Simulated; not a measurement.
**Ir (100): what the settings of a slab run do**

How much do vacuum, thickness, mesh, cutoff and the like matter for a slab of Ir (100)? Settings are changed run by run, sound or not.

Method: DFT PBEsol, scalar-relativistic, plane waves, PAW.

1 further run of the same task is left out (set aside as unsound or not needed).

## Step 1: The structure to begin with

Symmetry: P4/nmm, No. 129, tetragonal system. The conventional cell has a = 2.708 Å, b = 2.708 Å, c = 24.576 Å, α = 90.00°, β = 90.00°, γ = 90.00°. Ir (site symmetry 4mm) has 8 Ir at 2.71 Å as nearest neighbours. Ir (site symmetry 4mm) is surrounded by 12 Ir at 2.71 Å.

As a file:

```cif
data_structure
_symmetry_space_group_name_H-M 'P 1'
_symmetry_Int_Tables_number 1
_cell_length_a 2.7084
_cell_length_b 2.7084
_cell_length_c 24.5756
_cell_angle_alpha 90.000
_cell_angle_beta 90.000
_cell_angle_gamma 90.000
_cell_volume 180.27
loop_
_atom_site_label
_atom_site_type_symbol
_atom_site_fract_x
_atom_site_fract_y
_atom_site_fract_z
_atom_site_occupancy
Ir1 Ir 0.50000 0.50000 0.30518 1
Ir2 Ir 0.00000 0.00000 0.38311 1
Ir3 Ir 0.50000 0.50000 0.46104 1
Ir4 Ir 0.00000 0.00000 0.53896 1
Ir5 Ir 0.50000 0.50000 0.61689 1
Ir6 Ir 0.00000 0.00000 0.69482 1
```

It is a (100) slab, 9.6 Å thick as cut, with 15 Å of vacuum; its outer planes are Ir (top) and Ir (bottom), with the atoms at the bulk's places. The base run, made before with the input below, converged in 9 cycles: energy -70791.0773 eV, largest force 1.029 eV/Å, work function 5.67 eV.

The input, input.yaml:

```yaml
crystal:
  lattice:
    - [2.7083818992, 0.0, 0.0]
    - [0.0, 2.7083818992, 0.0]
    - [0.0, 0.0, 24.5755760347]
  atoms:
    - { symbol: Ir, position: [0.5, 0.5, 0.305181046] }
    - { symbol: Ir, position: [0.0, 0.0, 0.3831086276] }
    - { symbol: Ir, position: [0.5, 0.5, 0.4610362092] }
    - { symbol: Ir, position: [0.0, 0.0, 0.5389637908] }
    - { symbol: Ir, position: [0.5, 0.5, 0.6168913724] }
    - { symbol: Ir, position: [0.0, 0.0, 0.694818954] }
basis:
  ecutwfc: 420
kpoints:
  mp_grid: { grid: [13, 13, 1] }
hamiltonian:
  xc: pbesol
scf:
  occupations: { method: gaussian, width: 0.1 }
output:
  forces: true
  stress: true
  eigenvalues: true
efield:
  axis: 3
  dipole_correction: true
  ramp_width: 0.04
```

## Step 2: Setting: isolated along c

The sheet is isolated along c: the input cuts the Coulomb interaction between periodic copies.

Edit input.yaml of step 1 so:

```diff
@@ -12,2 +12,3 @@
     - { symbol: Ir, position: [0.0, 0.0, 0.694818954] }
+  periodic: [true, true, false]
 basis:
@@ -24,5 +25 @@
   eigenvalues: true
-efield:
-  axis: 3
-  dipole_correction: true
-  ramp_width: 0.04
```

On the command line:

```
$ dft run input.yaml --threads 1 --pin off --max-ram 2560MiB --backend cpu --events-out ev --progress --plain --runs-dir out
```

Log (excerpt; [...] marks lines left out):

```text
Warning: crystal.periodic: the lattice vector that does not repeat stood 0.000° off the slab's normal, 24.576 Å along it as the deck builds it. The run solves the slab on a vector along the normal, 42.951 Å long, with every atom where it was (on the deck's vector they left 15.00 Å outside [...]
Warning: RAYON_NUM_THREADS=1 ignored (pool sized by the plan → 1); use --threads N
[...]
Pseudopotentials: kind: paw
Pseudopotential: Ir, paw, valence charge 17, recommended cutoff 420 eV (normal), Ir.paw
Functional definition: PBEsol
[...]
Crystal: 6 atoms, lattice volume = 315.061 Å³
Basis set: ecut = 420 eV, 6283 PW (Γ), exchange–correlation on 40×40×576 points (8 copies of the dense FFT grid, shifted against one another)
Bands: 62, of which v1, the nominal top of the filled ones, is band 51 counted from 1 (50 counted from 0)
Symmetry: 16 space group operations
Space group: P4/nmm (ITA 129), of the structure as read, at distance tolerance 6.8e-5 Å
k-points: 28 of 169
[...]
SCF iter   1: F=—  HF=-70791.180211 eV  |F-HF|=—  |Δ(HF+E_count)|=         —  Δρ=9.88e-3  dr2=4.52e0  ethr=1.77e-3  ⟨swp⟩=14.7  Hψ=12260  notcnv=0  defer=11
[...]
SCF iter   9: F=-70791.094137 eV  HF=-70791.094137 eV  |F-HF|=5.36e-8  |Δ(HF+E_count)|=   2.36e-7  Δρ=2.05e-6  dr2=1.63e-8  ethr=9.80e-11  ⟨swp⟩=25.7  Hψ=11633  notcnv=0
the search or the solves at the SCF's close seem to have found levels that the self-consistency loop had missed (the run counts 1). By its estimate they hold under 1e-12 electrons; where the run keeps them, the occupations were computed again with them
[...]
SCF converged after 9 iterations
Free energy (F): -70791.094137 eV
[...]
E sigma→0 (E₀):  -70791.077290 eV
Entropy (-TS):   -0.033695 eV (-5.616 meV/atom)
Fermi energy:    -5.672780 eV
[...]
--- Forces (eV/Å), atoms counted from 1 ---
  atom   1  Ir     0.00000000     0.00000000     1.02864846
  atom   2  Ir     0.00000000     0.00000000    -0.95119198
  atom   3  Ir     0.00000000     0.00000000    -0.33215282
  atom   4  Ir     0.00000000     0.00000000     0.33215282
  atom   5  Ir     0.00000000     0.00000000     0.95119198
  atom   6  Ir     0.00000000     0.00000000    -1.02864846
[...]
--- 2D stress c σ (N/m, compression-positive) ---
      -13.385556       0.000000       0.000000
        0.000000     -13.385556       0.000000
        0.000000       0.000000       0.000000
  P = ½ c Tr σ = -13.3856 N/m
--- Band table (eV; the first three rows and the last of 28) ---
[...]
```

It took 55 s on 1 thread of Arm Neoverse V1, shared host; peak memory 0.68 GiB.

From the log: work function 5.67 eV.

## Step 3: Try: functional PBE

A dipole layer in the vacuum cancels the field that periodic copies would set up if the slab's two faces differ.

Edit input.yaml of step 2 so:

```diff
@@ -12,3 +12,2 @@
     - { symbol: Ir, position: [0.0, 0.0, 0.694818954] }
-  periodic: [true, true, false]
 basis:
@@ -18,3 +17,3 @@
 hamiltonian:
-  xc: pbesol
+  xc: pbe
 scf:
@@ -25 +24,9 @@
   eigenvalues: true
+  write_density: true
+  write_potential: true
+  elf: true
+  volumetric_format: npy
+efield:
+  axis: 3
+  dipole_correction: true
+  ramp_width: 0.04
```

On the command line:

```
$ dft run input.yaml --threads 1 --pin off --max-ram 2560MiB --backend cpu --events-out ev --progress --plain --runs-dir out
```

Log (excerpt; [...] marks lines left out):

```text
Warning: RAYON_NUM_THREADS=1 ignored (pool sized by the plan → 1); use --threads N
[...]
[... 2 set-up lines as earlier in the session ...]
Functional definition: PBE
[...]
Crystal: 6 atoms, lattice volume = 180.270 Å³
Basis set: ecut = 420 eV, 3591 PW (Γ), exchange–correlation on 40×40×360 points (8 copies of the dense FFT grid, shifted against one another)
Bands: 62, of which v1, the nominal top of the filled ones, is band 51 counted from 1 (50 counted from 0)
Symmetry: 8 space group operations
k-points: 28 of 169
[...]
SCF iter   1: F=—  HF=-71609.250003 eV  |F-HF|=—  |Δ(HF+E_count)|=         —  Δρ=1.30e-2  dr2=4.85e0  ethr=1.77e-3  p=0.000 e·Å  D=1.21e-13 V/Å  ΔV_dip=-0.00 eV  dr2_dipole=6.37e-7  V_vac-E_F(+/−)=5.05/5.05 eV  ⟨swp⟩=7.5  Hψ=7314  notcnv=0  defer=9
[...]
WARN: The output density's exchange-correlation potential varies sharply where the density is thin. Do not read a vacuum level from v_tot or v_xc, or from such a field of the output density. On a cell that repeats whose density bears no net charge and no dipole along the vacuum's axis use [...]
SCF converged after 9 iterations
Free energy (F): -71609.165200 eV
[...]
E sigma→0 (E₀):  -71609.148387 eV
Entropy (-TS):   -0.033625 eV (-5.604 meV/atom)
Fermi energy:    9.176656 eV
Dipole field:    D = -0.000003 V/Å  (p = -0.000003 e·Å, saw-weighted, corrected)
Work function:   Φ+ = 5.5513 eV   Φ− = 5.5512 eV
Levels:          The Fermi level and band energies are counted from a zero that moves with the ramp; work functions are not
[...]
--- Forces (eV/Å), atoms counted from 1 ---
  atom   1  Ir     0.00000000     0.00000000     0.48559266
  atom   2  Ir     0.00000000     0.00000000    -0.95211171
  atom   3  Ir    -0.00000000     0.00000000    -0.32836824
  atom   4  Ir     0.00000000     0.00000000     0.32836846
  atom   5  Ir     0.00000000     0.00000000     0.95211119
  atom   6  Ir    -0.00000000     0.00000000    -0.48559194
[...]
--- Stress (GPa, compression-positive) ---
       -0.053668       0.000000       0.000000
        0.000000      -0.053668       0.000000
        0.000000       0.000000       1.287853
  P = ⅓ Tr σ = 0.3935 GPa (3.935 kbar)
--- Band table (eV; the first three rows and the last of 28) ---
[...]
```

Run time: 58 s. Hardware: 1 thread of Arm Neoverse V1, shared host; peak memory 0.48 GiB.

Read from this run: work function 5.55 eV.

## Step 4: Variant: hubbard.sites [{species: Ir, l: d, u_eff: 3.0}], hubbard.double_counting fll

Edit input.yaml of step 3 so:

```diff
@@ -18,2 +18,3 @@
   xc: pbe
+  hubbard: { sites: [{ species: Ir, l: d, u_eff: 3.0 }], double_counting: fll }
 scf:
@@ -22,8 +23,4 @@
   forces: true
+  eigenvalues: true
   stress: true
-  eigenvalues: true
-  write_density: true
-  write_potential: true
-  elf: true
-  volumetric_format: npy
 efield:
```

On the command line:

```
$ dft run input.yaml --threads 1 --pin off --max-ram 2560MiB --backend cpu --events-out ev --progress --plain --runs-dir out
```

Log (excerpt; [...] marks lines left out):

```text
Warning: RAYON_NUM_THREADS=1 ignored (pool sized by the plan → 1); use --threads N
Ir: projections on atomic orbitals take those of the free atom [Kr 4d10 4f14] 5s2 5p6 5d7 6s2, of charge +0.00 (hamiltonian.pseudopotentials.projection_atoms); the dataset's partial waves leave at most 8.4e-5 of an orbital's norm unspanned inside its sphere
[...]
[... 3 set-up lines as earlier in the session ...]
[...]
Crystal: 6 atoms, lattice volume = 180.270 Å³
Basis set: ecut = 420 eV, 3591 PW (Γ), exchange–correlation on 40×40×360 points (8 copies of the dense FFT grid, shifted against one another)
Bands: 62, of which v1, the nominal top of the filled ones, is band 51 counted from 1 (50 counted from 0)
[... 1 set-up line as earlier in the session ...]
k-points: 28 of 169
[...]
E sigma→0 (E₀):  -71594.355337 eV
Entropy (-TS):   -0.029092 eV (-4.849 meV/atom)
Fermi energy:    8.635457 eV
Dipole field:    D = -0.000008 V/Å  (p = -0.000008 e·Å, saw-weighted, corrected)
Work function:   Φ+ = 5.9284 eV   Φ− = 5.9282 eV
Levels:          The Fermi level and band energies are counted from a zero that moves with the ramp; work functions are not
[...]
--- Forces (eV/Å), atoms counted from 1 ---
  atom   1  Ir     0.00000000     0.00000000     0.52534963
  atom   2  Ir    -0.00000000     0.00000000    -0.93845444
  atom   3  Ir     0.00000000     0.00000000    -0.28242544
  atom   4  Ir    -0.00000000     0.00000000     0.28242581
  atom   5  Ir    -0.00000000     0.00000000     0.93845433
  atom   6  Ir    -0.00000000     0.00000000    -0.52534780
[...]
--- Stress (GPa, compression-positive) ---
       -0.211756       0.000000       0.000000
        0.000000      -0.211756       0.000000
        0.000000       0.000000       0.801488
  P = ⅓ Tr σ = 0.1260 GPa (1.260 kbar)
--- Band table (eV; the first three rows and the last of 28) ---
[...]
Occupation matrices written to <dir>
```

Wall time 62 s (1 thread of Arm Neoverse V1, shared host); peak memory 0.6 GiB.

```
    run     ending                                        energy change  gap (eV)  force (eV/Å)  cycles  time
 step 3  converged                                                    0      0.00          0.95       9  58 s
variant  converged  +2.47 eV/atom (U changed: no physical gain or loss)      0.00          0.94      14  62 s
```

Changing the Hubbard U moves the energy by +2.47 eV/atom. The U term adds an energy of its own, so the shift says nothing about which run is better.

## Step 5: Try: at most 5 SCF cycles

Edit input.yaml of step 3 so:

```diff
@@ -17,5 +17,6 @@
 hamiltonian:
-  xc: pbe
+  xc: pbesol
 scf:
   occupations: { method: gaussian, width: 0.1 }
+  max_iter: 5
 output:
@@ -24,6 +25,2 @@
   eigenvalues: true
-  write_density: true
-  write_potential: true
-  elf: true
-  volumetric_format: npy
 efield:
```

On the command line:

```
$ dft run input.yaml --threads 1 --pin off --max-ram 2560MiB --backend cpu --events-out ev --progress --plain --runs-dir out
```

Log:

```text
Warning: RAYON_NUM_THREADS=1 ignored (pool sized by the plan → 1); use --threads N
Engine: dft, aarch64-unknown-linux-gnu
[... 3 set-up lines as earlier in the session ...]
  exchange = pbesol_x
  correlation = pbesol_c
Crystal: 6 atoms, lattice volume = 180.270 Å³
Basis set: ecut = 420 eV, 3591 PW (Γ), exchange–correlation on 40×40×360 points (8 copies of the dense FFT grid, shifted against one another)
Bands: 62, of which v1, the nominal top of the filled ones, is band 51 counted from 1 (50 counted from 0)
[... 1 set-up line as earlier in the session ...]
k-points: 28 of 169
Non-local potential: Ir, projectors of the file, l = 0: 3, l = 1: 2, l = 2: 2, l = 3: 1
PAW form: soft (Blöchl's): semilocal exchange-correlation on the pseudo side does not see the compensation charge
PAW frozen core: Ir, regenerated for the run's functional, and the local potential with it (the file was generated under x = pbe(κ = 0.804, μ = 0.2195149727645171), c = pbe(β = 0.06672455060314922))
PAW one-centre angular grid: Ir, 590 points (default); XC on 64 Gauss nodes
Initial density: superposition of atomic densities (neutral atoms: chi_scale 0, normalization atom), corrected by the library's trained network
Initial wavefunctions: pseudopotential atomic-orbital guess
Functional: x = pbesol(κ = 0.804, μ = 0.12345679012345678), c = pbesol(β = 0.046)
SCF iter   1: F=—  HF=-70791.185321 eV  |F-HF|=—  |Δ(HF+E_count)|=         —  Δρ=1.32e-2  dr2=4.52e0  ethr=1.77e-3  p=0.000 e·Å  D=1.21e-13 V/Å  ΔV_dip=-0.00 eV  dr2_dipole=5.42e-7  V_vac-E_F(+/−)=5.17/5.17 eV  ⟨swp⟩=7.5  Hψ=7378  notcnv=0  defer=9
efield: sawtooth ramp at fractional position 0.9800 (placed from the atoms, in the widest stretch of the axis that holds none; the zero of the levels goes with the place), width 0.0400; the density the first Hamiltonian is built on has a dipole p = 0.000 e·Å; the dipole correction subtracts the counter field D = 1.21e-13 V/Å, which shifts the + side's vacuum level by -0.00 eV against the − side's; the planar-averaged density in the ramp window peaks in size at 2.7e-5 e/Å³
preconditioner: auto → LDOS  [metal: Δε(μ)=0.007 eV  Ē_g=6.566 eV  σ=0.100 eV  W_gap=0.04  n_scr=46 (ndim 8)  ℏωp=20.3 eV  f_vac=0.473  D(μ)=7.24/eV (n_scr^D=64)  β→1.0]
SCF iter   2: F=—  HF=-70791.098330 eV  |F-HF|=—  |Δ(HF+E_count)|=   8.70e-2  Δρ=4.04e-3  dr2=5.68e-2  ethr=1.77e-3  p=0.000 e·Å  D=3.26e-5 V/Å  ΔV_dip=-0.00 eV  dr2_dipole=3.19e-6  V_vac-E_F(+/−)=5.55/5.55 eV  ⟨swp⟩=2.0  Hψ=2153  notcnv=0  defer=72
SCF iter   3: F=—  HF=-70791.098826 eV  |F-HF|=—  |Δ(HF+E_count)|=   4.96e-4  Δρ=2.58e-3  dr2=2.18e-2  ethr=5.57e-5  p=-0.000 e·Å  D=-6.96e-6 V/Å  ΔV_dip=0.00 eV  dr2_dipole=4.21e-9  V_vac-E_F(+/−)=5.57/5.57 eV  ⟨swp⟩=9.3  Hψ=13059  notcnv=0
SCF iter   4: F=—  HF=-70791.094277 eV  |F-HF|=—  |Δ(HF+E_count)|=   4.55e-3  Δρ=5.07e-4  dr2=9.61e-4  ethr=2.14e-5  p=0.000 e·Å  D=4.13e-6 V/Å  ΔV_dip=-0.00 eV  dr2_dipole=4.05e-8  V_vac-E_F(+/−)=5.63/5.63 eV  ⟨swp⟩=7.3  Hψ=10787  notcnv=0
SCF iter   5: F=—  HF=-70791.094154 eV  |F-HF|=—  |Δ(HF+E_count)|=   1.24e-4  Δρ=1.87e-4  dr2=2.05e-4  ethr=9.42e-7  p=0.000 e·Å  D=1.62e-6 V/Å  ΔV_dip=-0.00 eV  dr2_dipole=4.98e-9  V_vac-E_F(+/−)=5.64/5.64 eV  ⟨swp⟩=6.0  Hψ=8532  notcnv=0
Error: did not converge after 5 iterations: dr2 = 2.05e-4 (threshold 1.00e-7), under the density mixer `msr1`, which `scf.mixing.algorithm: auto` chose by the deck's other keys (type `scf.mixing.algorithm: msr1` to keep it); raise `scf.max_iter`, which need not help a stalled SCF, or adjust the mixing (`scf.mixing`) or, under a smearing, its width (`scf.occupations.width`, in either direction: another width is another result); this SCF holds its density and magnetisation to the symmetry operations that it keeps, and cannot end on a state that breaks one of them: if the state sought breaks one, re-run with `crystal.symmetry.detect: false`, without `crystal.symmetry.time_reversal: true`, on a non-collinear deck whose state breaks time reversal, with `crystal.symmetry.time_reversal: false` beside it (there exact exchange or a DFT+U term alone can polarise the run; a magnetic state wants starting moments), where the deck allows it (that run may end on another state, and need not converge either); this run sums exchange and correlation on more points than the dense box has (`basis.xc_grid`), where a deck that converges on the dense box may not converge: try another level (where the key is left out runs that use forces, runs that use the stress, dielectric runs by a finite field, finite-displacement phonons, runs of phonons.displacement_patterns under a GGA or a meta-GGA, phonons by method: dfpt, dielectric runs by the response, runs on support functions, runs on PAW files under a meta-GGA or a hybrid on one, runs at kind: all_electron or under a hybrid on a GGA, runs under a text's formulas of a gradient, and runs on PAW files that evaluate rPW86 or Becke's exchange or LYP's correlation can take a finer level, which can go by the root key accuracy; a number is taken as typed), or, where it is served, `1`, the dense box, on which forces and the stress change with where the atoms sit on the grid; a lower level also moves a field's Born charges, by the response (dielectric, § Limitations, in the input reference) or by a finite field; under a meta-GGA, try another mixer (`scf.mixing.algorithm: anderson` or `broyden`); mind that the stability of the state on which such a run converges can go unchecked at the default of `scf.lower_state_search`; see `basis.xc_grid`, Limitations — the other mixer that `auto` picks from is left to try (`scf.mixing.algorithm: broyden`); it can need more iterations, either can converge an SCF that the other leaves open, and the two can end on different states; the input reference at `scf.mixing.algorithm` says more, and from which start to try it
```

Wall time 45 s (1 thread of Arm Neoverse V1, shared host); peak memory 0.46 GiB.

The run did not reach its result, so its numbers are not used.

## Step 6: Try: the slab 1 repeat of the bulk cell thinner

The input, input.yaml:

```yaml
crystal:
  lattice:
    - [2.7083818992, 0.0, 0.0]
    - [0.0, 2.7083818992, 0.0]
    - [0.0, 0.0, 22.6604608278]
  atoms:
    - { symbol: Ir, position: [0.5, 0.5, 0.330972969] }
    - { symbol: Ir, position: [0.0, 0.0, 0.4154864845] }
    - { symbol: Ir, position: [0.5, 0.5, 0.5] }
    - { symbol: Ir, position: [0.0, 0.0, 0.5845135155] }
    - { symbol: Ir, position: [0.5, 0.5, 0.669027031] }
basis:
  ecutwfc: 420
kpoints:
  mp_grid: { grid: [13, 13, 1] }
hamiltonian:
  xc: pbesol
scf:
  occupations: { method: gaussian, width: 0.1 }
output:
  forces: true
  stress: true
  eigenvalues: true
  write_density: true
  write_potential: true
  elf: true
  volumetric_format: npy
efield:
  axis: 3
  dipole_correction: true
  ramp_width: 0.04
```

On the command line:

```
$ dft run input.yaml --threads 1 --pin off --max-ram 2560MiB --backend cpu --events-out ev --progress --plain --runs-dir out
```

Log (excerpt; [...] marks lines left out):

```text
[...]
WARN: The output density's exchange-correlation potential varies sharply where the density is thin. Do not read a vacuum level from v_tot or v_xc, or from such a field of the output density. On a cell that repeats whose density bears no net charge and no dipole along the vacuum's axis use [...]
SCF converged after 8 iterations
Free energy (F): -58992.025927 eV
[...]
E sigma→0 (E₀):  -58992.012772 eV
Entropy (-TS):   -0.026312 eV (-5.262 meV/atom)
Fermi energy:    7.622438 eV
Dipole field:    D = 0.000001 V/Å  (p = 0.000001 e·Å, saw-weighted, corrected)
Work function:   Φ+ = 5.6678 eV   Φ− = 5.6679 eV
Levels:          The Fermi level and band energies are counted from a zero that moves with the ramp; work functions are not
[...]
--- Forces (eV/Å), atoms counted from 1 ---
  atom   1  Ir     0.00000000     0.00000000     1.14432647
  atom   2  Ir     0.00000000     0.00000000    -1.22725113
  atom   3  Ir     0.00000000     0.00000000    -0.00000038
  atom   4  Ir    -0.00000000     0.00000000     1.22725171
  atom   5  Ir    -0.00000000     0.00000000    -1.14432692
[...]
--- Stress (GPa, compression-positive) ---
       -5.696000       0.000000      -0.000000
        0.000000      -5.696000       0.000000
       -0.000000       0.000000      -3.918211
  P = ⅓ Tr σ = -5.1034 GPa (-51.034 kbar)
--- Band table (eV; the first three rows and the last of 28) ---
[...]
```

Run time: 40 s. Hardware: 1 thread of Arm Neoverse V1, shared host; peak memory 0.43 GiB.

This gives work function 5.67 eV.

(Part 1 of 2 ends here.)
